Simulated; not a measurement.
**AsH2+ (triplet): one geometry, many settings**

What do other methods and options give for AsH2+ (triplet) at this geometry, and how long do they take?

Program: an electronic-structure code, Gaussian basis. Level of theory: the settings change from run to run. These are calculated values, not measurements.

13 further runs of the same task are left out: 2 that didn't finish, 11 set aside as unsound or not needed.

### Step 1. The geometry

The geometry is a PBE0/def2-TZVP stationary point (not a proven minimum). No spin-orbit coupling is included. The filled d shell of As may be among the frozen orbitals whatever the setting's name suggests; the logs give the count.

3 atoms, charge 1, spin multiplicity 3.

Atoms are counted from 1 here; the program's logs count them from 0.

Bond lengths: As1–H2 1.511 Å, As1–H3 1.511 Å. Angles: H2–As1–H3 122.3°.

### Step 2. CCSD on UHF/cc-pVDZ

File in.yaml:

```yaml
crystal:
  periodic: [false, false, false]
  atoms:
    - {symbol: As, position_ang: [0.000000, -0.019098, 0.000000]}
    - {symbol: H, position_ang: [0.000000, 0.709797, -1.324011]}
    - {symbol: H, position_ang: [0.000000, 0.709797, 1.324011]}
basis:
  gaussian: {orbitals: cc-pVDZ}
total_charge: 1
magnetization: {spin_polarized: true, initial_magnetization: 2}
hamiltonian: {pseudopotentials: {relativity: scalar}}
correlation: {method: ccsd, electrons: outside_noble_gas}
accuracy: high
```

On the command line:

```sh
$ dft run in.yaml --threads 1 --pin off --events-out ev --progress --plain --max-ram 2393MiB
```

Output, cut to the lines that bear on the results:

```text
Functional definition: HF
  name "HF"
  cite "Fock, Z. Phys. 61, 126 (1930) doi:10.1007/BF01340294"
  parent pbe
[...]
715 factors; integrals over basis functions are off by at most 4.5e-9 eV
[...]
mean field -61344.61138689 eV, -2254.3728875970 hartree, gradient 2.8e-8 eV, S^2 2.005591; 0 other end points of the search recorded, 0 dependent functions left out
14 core orbitals not correlated: weight in the atoms' cores, before any rotation towards them, 1.000 or more for the frozen orbitals, at most 0.000 for the correlated occupied ones
reference -61344.61138689 eV, -2254.3728875970 hartree; 4, 2 occupied and 19, 21 virtual orbitals, 715 factors
second order -2.02345881 eV of doubles, -0.00000000 eV of singles
cycle   1  -2.43163206 eV  change   -4.1e-1 eV  update   4.9e-2
[...]
cycle  19  -2.60388334 eV  change   4.3e-10 eV  update  4.7e-10
Total energy: -61347.21527023 eV, -2254.4685785448 hartree
Relativity: scalar
```

Run time: 1.8 s. Hardware: 1 thread of Arm Neoverse N1, shared host.

From the report: ⟨S²⟩ of the determinant 2.006 (pure triplet: 2.00); correlation -2.6039 eV; T1 0.013; largest double amplitude 0.05.

### Step 3. CCSD on UHF/cc-pVDZ

in.yaml: that of step 2 with these lines changed.

```diff
@@ -10,4 +10,4 @@
 magnetization: {spin_polarized: true, initial_magnetization: 2}
-hamiltonian: {pseudopotentials: {relativity: scalar}}
 correlation: {method: ccsd, electrons: outside_noble_gas}
-accuracy: high
+scf: {omitted_lower_state_checks: [cluster_reference]}
+output: {forces: true}
```

Launched as before.

Output, cut to the lines that bear on the results:

```text
Functional definition: HF
  name "HF"
  cite "Fock, Z. Phys. 61, 126 (1930) doi:10.1007/BF01340294"
  parent pbe
[...]
415 factors; integrals over basis functions are off by at most 1.2e-3 eV
[...]
mean field -60816.65669075 eV, -2234.9709103747 hartree, gradient 4.7e-6 eV, S^2 2.005736; 0 other end points of the search recorded, 0 dependent functions left out
14 core orbitals not correlated: weight in the atoms' cores, before any rotation towards them, 1.000 or more for the frozen orbitals, at most 0.000 for the correlated occupied ones
reference -60816.65669075 eV, -2234.9709103747 hartree; 4, 2 occupied and 19, 21 virtual orbitals, 415 factors
second order -2.01778162 eV of doubles, -0.00000000 eV of singles
cycle   1  -2.42639617 eV  change   -4.1e-1 eV  update   4.9e-2
[...]
cycle  10  -2.59830006 eV  change   -1.3e-6 eV  update   1.1e-6
[...]
Total energy: -60819.25499081 eV, -2235.0663961407 hartree
Atom 0 at     0.000000    -0.019098     0.000000 Å, force     0.000000     0.006339    -0.000000 eV/Å
Atom 1 at     0.000000     0.709797    -1.324011 Å, force     0.000000    -0.003169     0.033197 eV/Å
Atom 2 at     0.000000     0.709797     1.324011 Å, force     0.000000    -0.003169    -0.033197 eV/Å
Dipole moment:    -0.000000     0.141874    -0.000000 e Å
Checks for a lower state left out: cluster_reference
```

It took 1.7 s on 1 thread of Arm Neoverse N1, shared host.

From the report: ⟨S²⟩ of the determinant 2.006 (pure triplet: 2.00); correlation -2.5983 eV; T1 0.013; largest double amplitude 0.05.

### Step 4. CASSCF(4,9)/cc-pVDZ

File in.yaml:

```yaml
crystal:
  periodic: [false, false, false]
  atoms:
    - {symbol: As, position_ang: [0.000000, -0.019098, 0.000000]}
    - {symbol: H, position_ang: [0.000000, 0.709797, -1.324011]}
    - {symbol: H, position_ang: [0.000000, 0.709797, 1.324011]}
basis:
  gaussian: {orbitals: cc-pVDZ}
total_charge: 1
magnetization: {spin_polarized: false, initial_magnetization: 2}
correlation: {active_space: {window: {electrons: 4, orbitals: 9}}}
accuracy: high
```

The command is unchanged.

Output:

```text
Functional definition: HF
  name "HF"
  cite "Fock, Z. Phys. 61, 126 (1930) doi:10.1007/BF01340294"
  parent pbe
  exchange = exact_x
  correlation = 0
715 factors; integrals over basis functions are off by at most 4.5e-9 eV
mean field evaluation 1: about -60816.1651 eV, gradient 7.2e0 eV
mean field evaluation 2: about -60816.1707 eV, gradient 7.2e0 eV
mean field evaluation 4: about -60816.5798 eV, gradient 4.6e-1 eV
mean field evaluation 8: about -60816.5833 eV, gradient 2.6e-4 eV
mean field -60816.58333904 eV, -2234.9682147489 hartree, gradient 2.1e-8 eV, S^2 2.000000; 0 other end points of the search recorded, 0 dependent functions left out
reference -60816.58333904 eV, -2234.9682147489 hartree; 18, 16 occupied and 19, 21 virtual orbitals, 715 factors
state -60817.71372200 eV, -2235.0097555567 hartree
Total energy: -60817.71372200 eV, -2235.0097555567 hartree
```

It took 9.5 s on 1 thread of Arm Neoverse N1, shared host.

From the report: 1,296 determinants; active occupations 1.96, 1.00, 1.00, 0.02, 0.01, 0.01, 0.00, 0.00, 0.00.

### Step 5. CASCI(4,8)/cc-pVDZ

in.yaml: that of step 4 with these lines changed.

```diff
@@ -10,3 +10,3 @@
 magnetization: {spin_polarized: false, initial_magnetization: 2}
-correlation: {active_space: {window: {electrons: 4, orbitals: 9}}}
-accuracy: high
+correlation: {active_space: {window: {electrons: 4, orbitals: 8}, fixed_orbitals: true}}
+scf: {lower_state_search: full}
```

The command is unchanged.

Output:

```text
Functional definition: HF
  name "HF"
  cite "Fock, Z. Phys. 61, 126 (1930) doi:10.1007/BF01340294"
  parent pbe
  exchange = exact_x
  correlation = 0
415 factors; integrals over basis functions are off by at most 1.2e-3 eV
mean field evaluation 1: about -60816.1693 eV, gradient 7.2e0 eV
mean field evaluation 2: about -60816.1714 eV, gradient 7.2e0 eV
mean field evaluation 4: about -60816.5798 eV, gradient 4.6e-1 eV
mean field evaluation 8: about -60816.5833 eV, gradient 2.3e-6 eV
mean field evaluation 16: about -60815.5912 eV, gradient 1.1e1 eV
mean field evaluation 32: about -60816.5833 eV, gradient 2.0e-4 eV
mean field evaluation 64: about -60816.5833 eV, gradient 2.0e-6 eV
mean field -60816.58329170 eV, -2234.9682130094 hartree, gradient 2.8e-6 eV, S^2 2.000000; 5 other end points of the search recorded, 0 dependent functions left out
reference -60816.58329170 eV, -2234.9682130094 hartree; 18, 16 occupied and 19, 21 virtual orbitals, 415 factors
state -60816.90536673 eV, -2234.9800490483 hartree
Total energy: -60816.90536673 eV, -2234.9800490483 hartree
```

It took 1.1 s on 1 thread of Arm Neoverse N1, shared host.

From the report: 144 determinants; active occupations 1.98, 1.00, 1.00, 0.01, 0.01, 0.00, 0.00, 0.00.

### Step 6. MP2 on ROHF/6-31G*

File in.yaml:

```yaml
crystal:
  periodic: [false, false, false]
  atoms:
    - {symbol: As, position_ang: [0.000000, -0.019098, 0.000000]}
    - {symbol: H, position_ang: [0.000000, 0.709797, -1.324011]}
    - {symbol: H, position_ang: [0.000000, 0.709797, 1.324011]}
basis:
  gaussian: {orbitals: "6-31G*", fitting: {mean_field: def2-universal-jkfit}}
total_charge: 1
magnetization: {spin_polarized: false, initial_magnetization: 2}
correlation: {method: mp2, electrons: valence}
accuracy: high
```

Same command.

Output:

```text
Functional definition: HF
  name "HF"
  cite "Fock, Z. Phys. 61, 126 (1930) doi:10.1007/BF01340294"
  parent pbe
  exchange = exact_x
  correlation = 0
302 factors; integrals over basis functions are off by at most 7.8e-2 eV
mean field evaluation 1: about -60808.8662 eV, gradient 8.7e0 eV
mean field evaluation 2: about -60809.2487 eV, gradient 3.6e0 eV
mean field evaluation 4: about -60809.3040 eV, gradient 2.3e-1 eV
mean field -60809.30475657 eV, -2234.7007317768 hartree, gradient 2.9e-8 eV, S^2 2.000000; 0 other end points of the search recorded, 0 dependent functions left out
mean field evaluation 8: about -60808.9048 eV, gradient 7.4e0 eV
9 core orbitals not correlated: weight in the atoms' cores, before any rotation towards them, 1.000 or more for the frozen orbitals, at most 0.000 for the correlated occupied ones
reference -60809.30475657 eV, -2234.7007317768 hartree; 9, 7 occupied and 21, 23 virtual orbitals, 302 factors
second order -6.08870709 eV of doubles, -0.05053699 eV of singles
Total energy: -60815.44400065 eV, -2234.9263448355 hartree
```

Wall time 0.52 s (1 thread of Arm Neoverse N1, shared host).

### Step 7. MP2 on ROHF/cc-pVDZ

File in.yaml:

```yaml
crystal:
  periodic: [false, false, false]
  atoms:
    - {symbol: As, position_ang: [0.000000, -0.019098, 0.000000]}
    - {symbol: H, position_ang: [0.000000, 0.709797, -1.324011]}
    - {symbol: H, position_ang: [0.000000, 0.709797, 1.324011]}
basis:
  gaussian: {orbitals: cc-pVDZ, fitting: {mean_field: def2-universal-jkfit}}
total_charge: 1
magnetization: {spin_polarized: false, initial_magnetization: 2}
correlation: {method: mp2, electrons: outside_noble_gas}
```

Launched as before.

Output:

```text
Functional definition: HF
  name "HF"
  cite "Fock, Z. Phys. 61, 126 (1930) doi:10.1007/BF01340294"
  parent pbe
  exchange = exact_x
  correlation = 0
302 factors; integrals over basis functions are off by at most 3.8e-1 eV
mean field evaluation 1: about -60816.1704 eV, gradient 7.2e0 eV
mean field evaluation 2: about -60816.5317 eV, gradient 1.9e0 eV
mean field evaluation 4: about -60816.5819 eV, gradient 1.0e-1 eV
mean field -60816.58208439 eV, -2234.9681686415 hartree, gradient 2.0e-6 eV, S^2 2.000000; 0 other end points of the search recorded, 0 dependent functions left out
mean field evaluation 8: about -60816.2080 eV, gradient 6.4e0 eV
14 core orbitals not correlated: weight in the atoms' cores, before any rotation towards them, 1.000 or more for the frozen orbitals, at most 0.000 for the correlated occupied ones
reference -60816.58208439 eV, -2234.9681686415 hartree; 4, 2 occupied and 19, 21 virtual orbitals, 302 factors
second order -2.03594563 eV of doubles, -0.04122450 eV of singles
Total energy: -60818.65925451 eV, -2235.0445032355 hartree
```

Run time: 0.43 s. Hardware: 1 thread of Arm Neoverse N1, shared host.

### Step 8. CCSD(T) on ROHF/cc-pVDZ

File in.yaml:

```yaml
crystal:
  periodic: [false, false, false]
  atoms:
    - {symbol: As, position_ang: [0.000000, -0.019098, 0.000000]}
    - {symbol: H, position_ang: [0.000000, 0.709797, -1.324011]}
    - {symbol: H, position_ang: [0.000000, 0.709797, 1.324011]}
basis:
  gaussian: {orbitals: cc-pVDZ}
total_charge: 1
magnetization: {spin_polarized: false, initial_magnetization: 2}
correlation: {method: ccsd_t, electrons: valence, diis_vectors: 2}
output: {forces: true}
```

Same command.

Output, cut to the lines that bear on the results:

```text
Functional definition: HF
  name "HF"
  cite "Fock, Z. Phys. 61, 126 (1930) doi:10.1007/BF01340294"
  parent pbe
[...]
415 factors; integrals over basis functions are off by at most 1.2e-3 eV
[...]
mean field -60816.58329170 eV, -2234.9682130094 hartree, gradient 2.8e-6 eV, S^2 2.000000; 0 other end points of the search recorded, 0 dependent functions left out
[...]
9 core orbitals not correlated: weight in the atoms' cores, before any rotation towards them, 1.000 or more for the frozen orbitals, at most 0.000 for the correlated occupied ones
reference -60816.58329170 eV, -2234.9682130094 hartree; 9, 7 occupied and 19, 21 virtual orbitals, 415 factors
second order -2.48895303 eV of doubles, -0.05058476 eV of singles
cycle   1  -2.92964931 eV  change   -3.9e-1 eV  update   4.9e-2
[...]
cycle  11  -3.10479492 eV  change    4.6e-6 eV  update   2.7e-6
perturbative correction -0.07267397 eV, -0.0026707190 hartree
[...]
Total energy: -60819.76076059 eV, -2235.0849828373 hartree
Atom 0 at     0.000000    -0.019098     0.000000 Å, force     0.000000     0.041508    -0.000000 eV/Å
Atom 1 at     0.000000     0.709797    -1.324011 Å, force    -0.000000    -0.020754     0.052623 eV/Å
Atom 2 at     0.000000     0.709797     1.324011 Å, force    -0.000000    -0.020754    -0.052623 eV/Å
Dipole moment:    -0.000000     0.145583    -0.000000 e Å
```

Wall time 3.9 s (1 thread of Arm Neoverse N1, shared host).

From the report: correlation -3.1775 eV; T1 0.011; largest double amplitude 0.05.

### Step 9. CCSD(T) on UHF/cc-pVDZ

in.yaml: that of step 8 with these lines changed.

```diff
@@ -9,4 +9,4 @@
 total_charge: 1
-magnetization: {spin_polarized: false, initial_magnetization: 2}
-correlation: {method: ccsd_t, electrons: valence, diis_vectors: 2}
-output: {forces: true}
+magnetization: {spin_polarized: true, initial_magnetization: 2}
+correlation: {method: ccsd_t, electrons: outside_noble_gas}
+accuracy: high
```

Same command.

Output, cut to the lines that bear on the results:

```text
Functional definition: HF
  name "HF"
  cite "Fock, Z. Phys. 61, 126 (1930) doi:10.1007/BF01340294"
  parent pbe
[...]
715 factors; integrals over basis functions are off by at most 4.5e-9 eV
[...]
mean field -60816.65673822 eV, -2234.9709121190 hartree, gradient 7.3e-8 eV, S^2 2.005736; 0 other end points of the search recorded, 0 dependent functions left out
14 core orbitals not correlated: weight in the atoms' cores, before any rotation towards them, 1.000 or more for the frozen orbitals, at most 0.000 for the correlated occupied ones
reference -60816.65673822 eV, -2234.9709121190 hartree; 4, 2 occupied and 19, 21 virtual orbitals, 715 factors
second order -2.01779954 eV of doubles, -0.00000000 eV of singles
cycle   1  -2.42639998 eV  change   -4.1e-1 eV  update   4.9e-2
[...]
cycle  19  -2.59830194 eV  change   4.5e-10 eV  update  3.4e-10
perturbative correction -0.05303426 eV, -0.0019489732 hartree
Total energy: -60819.30807442 eV, -2235.0683469273 hartree
```

It took 1.8 s on 1 thread of Arm Neoverse N1, shared host.

From the report: ⟨S²⟩ of the determinant 2.006 (pure triplet: 2.00); correlation -2.6513 eV; T1 0.013; largest double amplitude 0.05.

### Step 10. BCCD on ROHF/def2-TZVP

File in.yaml:

```yaml
crystal:
  periodic: [false, false, false]
  atoms:
    - {symbol: As, position_ang: [0.000000, -0.019098, 0.000000]}
    - {symbol: H, position_ang: [0.000000, 0.709797, -1.324011]}
    - {symbol: H, position_ang: [0.000000, 0.709797, 1.324011]}
basis:
  gaussian: {orbitals: def2-TZVP}
total_charge: 1
magnetization: {spin_polarized: false, initial_magnetization: 2}
correlation: {method: bccd, electrons: outside_noble_gas}
output: {forces: true}
```

Launched as before.

Output, cut to the lines that bear on the results:

```text
Functional definition: HF
  name "HF"
  cite "Fock, Z. Phys. 61, 126 (1930) doi:10.1007/BF01340294"
  parent pbe
[...]
422 factors; integrals over basis functions are off by at most 7.8e-4 eV
[...]
mean field -60817.41641203 eV, -2234.9988296165 hartree, gradient 2.1e-6 eV, S^2 2.000000; 0 other end points of the search recorded, 0 dependent functions left out
14 core orbitals not correlated: weight in the atoms' cores, before any rotation towards them, 1.000 or more for the frozen orbitals, at most 0.000 for the correlated occupied ones
reference -60817.41641203 eV, -2234.9988296165 hartree; 4, 2 occupied and 42, 44 virtual orbitals, 422 factors
second order -2.46739917 eV of doubles, -0.04560783 eV of singles
cycle   1  -2.94170937 eV  change   -4.3e-1 eV  update   5.0e-2
[...]
cycle  10  -3.10156422 eV  change   -2.1e-6 eV  update   1.6e-6
[...]
Total energy: -60820.51797624 eV, -2235.1128099991 hartree
Atom 0 at     0.000000    -0.019098     0.000000 Å, force    -0.000000     0.017966     0.000000 eV/Å
Atom 1 at     0.000000     0.709797    -1.324011 Å, force     0.000000    -0.008983     0.050590 eV/Å
Atom 2 at     0.000000     0.709797     1.324011 Å, force    -0.000000    -0.008983    -0.050590 eV/Å
Dipole moment:    -0.000000     0.140753    -0.000000 e Å
```

It took 5.5 s on 1 thread of Arm Neoverse N1, shared host.

From the report: correlation -3.1016 eV; largest double amplitude 0.05.

### Step 11. The runs in one table

Where basis and cores are those of an earlier FCI/cc-pVDZ run (-60819.3142 eV), and the state is the same kind, the miss against it is given.

```
                               level         correlated  functions  energy (eV)  from FCI (meV)    time
CCSD on UHF/cc-pVDZ (relativity set)  outside noble gas         37  -61347.2153                   1.8 s
                 CCSD on UHF/cc-pVDZ  outside noble gas         37  -60819.2550            59.2   1.7 s
                 CASSCF(4,9)/cc-pVDZ                            37  -60817.7137          1600.4   9.5 s
                  CASCI(4,8)/cc-pVDZ                            37  -60816.9054          2408.8   1.1 s
                  MP2 on ROHF/6-31G*            valence         39  -60815.4440                  0.52 s
                 MP2 on ROHF/cc-pVDZ  outside noble gas         37  -60818.6593           654.9  0.43 s
             CCSD(T) on ROHF/cc-pVDZ            valence         37  -60819.7608                   3.9 s
              CCSD(T) on UHF/cc-pVDZ  outside noble gas         37  -60819.3081             6.1   1.8 s
              BCCD on ROHF/def2-TZVP  outside noble gas         60  -60820.5180                   5.5 s
```

### Step 12. Outcome

| quantity | value |
| --- | --- |
| runs | 9 |
| quickest | MP2 on ROHF/cc-pVDZ, 0.43 s |
| slowest | CASSCF(4,9)/cc-pVDZ, 9.5 s |

What this shows: Total energies in different bases, with other cores or another treatment of relativity can't be set against each other. CASSCF(4,9)/cc-pVDZ took 22 times as long as MP2 on ROHF/cc-pVDZ; the jobs differ in more than the method. Among the correlated runs with a miss given, it spans +6 to +655 meV. Hartree-Fock, CASSCF and CASCI lack dynamic correlation by design.
